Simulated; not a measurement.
Program: an electronic-structure code.

input.yaml

```yaml
crystal:
  lattice:
    - [-3.2494, -5.628126, 0.0]
    - [4.8741, -2.814063, 0.0]
    - [0.0, 0.0, 5.2038]
  atoms:
    - { symbol: Zn, position: [0.49551265, 0.3351862, -0.00298877] }
    - { symbol: Zn, position: [0.49321113, 0.67084418, 0.50508933] }
    - { symbol: O, position: [0.49957694, 0.33457414, 0.37857359] }
    - { symbol: O, position: [0.52174685, 0.65453686, 0.87266924] }
    - { symbol: Zn, position: [0.24995041, 0.15813089, 0.49907809] }
    - { symbol: O, position: [0.2494402, 0.83210634, 0.3979713] }
    - { symbol: O, position: [0.24997737, 0.19479407, 0.86760765] }
    - { symbol: Zn, position: [0.00442728, 0.33499649, -0.00258918] }
    - { symbol: Zn, position: [0.00568503, 0.67074973, 0.5054563] }
    - { symbol: O, position: [3.683e-05, 0.3344281, 0.3787242] }
    - { symbol: O, position: [-0.02246168, 0.65439596, 0.87347666] }
    - { symbol: Zn, position: [0.74955335, 0.83235012, 0.00378937] }
    - { symbol: Zn, position: [0.74977552, 0.1700521, 0.50174999] }
    - { symbol: O, position: [0.74941503, 0.83434182, 0.38342174] }
    - { symbol: O, position: [0.74989628, 0.1643785, 0.88518408] }
basis:
  ecutwfc: 420.0
kpoints:
  mp_grid: { grid: [2, 2, 2] }
hamiltonian:
  xc: pbe
  pseudopotentials: { kind: paw, paw: { folder: soft_1 } }
scf:
  occupations: { method: gaussian, width: 0.02 }
  lower_state_search: "off"
  max_iter: 63
neb:
  images: 0
  f_tol: 0.05
  max_iterations: 6
  order_check: false
  final_atoms:
    - { symbol: Zn, position: [0.5, 0.3423916, 0.00046737] }
    - { symbol: Zn, position: [0.25642592, 0.82958502, 0.00553579] }
    - { symbol: O, position: [0.5, 0.30587977, 0.36909565] }
    - { symbol: O, position: [0.5, 0.66803431, 0.898661] }
    - { symbol: Zn, position: [0.25448157, 0.16549165, 0.49783874] }
    - { symbol: O, position: [0.22817259, 0.84607316, 0.37339321] }
    - { symbol: O, position: [0.25021283, 0.16619722, 0.87941931] }
    - { symbol: Zn, position: [0.0, 0.33073535, 0.00249829] }
    - { symbol: Zn, position: [0.0, 0.66874316, 0.50400657] }
    - { symbol: O, position: [0.0, 0.33657217, 0.38592255] }
    - { symbol: O, position: [0.0, 0.66628274, 0.88377445] }
    - { symbol: Zn, position: [0.74357407, 0.82958502, 0.00553579] }
    - { symbol: Zn, position: [0.74551842, 0.16549165, 0.49783874] }
    - { symbol: O, position: [0.7718274, 0.84607315, 0.37339321] }
    - { symbol: O, position: [0.74978716, 0.16619721, 0.87941931] }
```

Command:

```bash
$ dft run input.yaml --threads 1 --pin off --max-ram 3072MiB --backend cpu --events-out ev --progress --plain --runs-dir out
```

Problem. Does this input run?

Solution. The program refused the input.

```
Error: invalid value for `neb.images`: must be ≥ 1; got 0
```

A run of the PBE path search behind this (15 atoms in its input) lasted 0.02 s of wall time on one thread of Arm Neoverse V2. The host was shared, and the program was a development build.
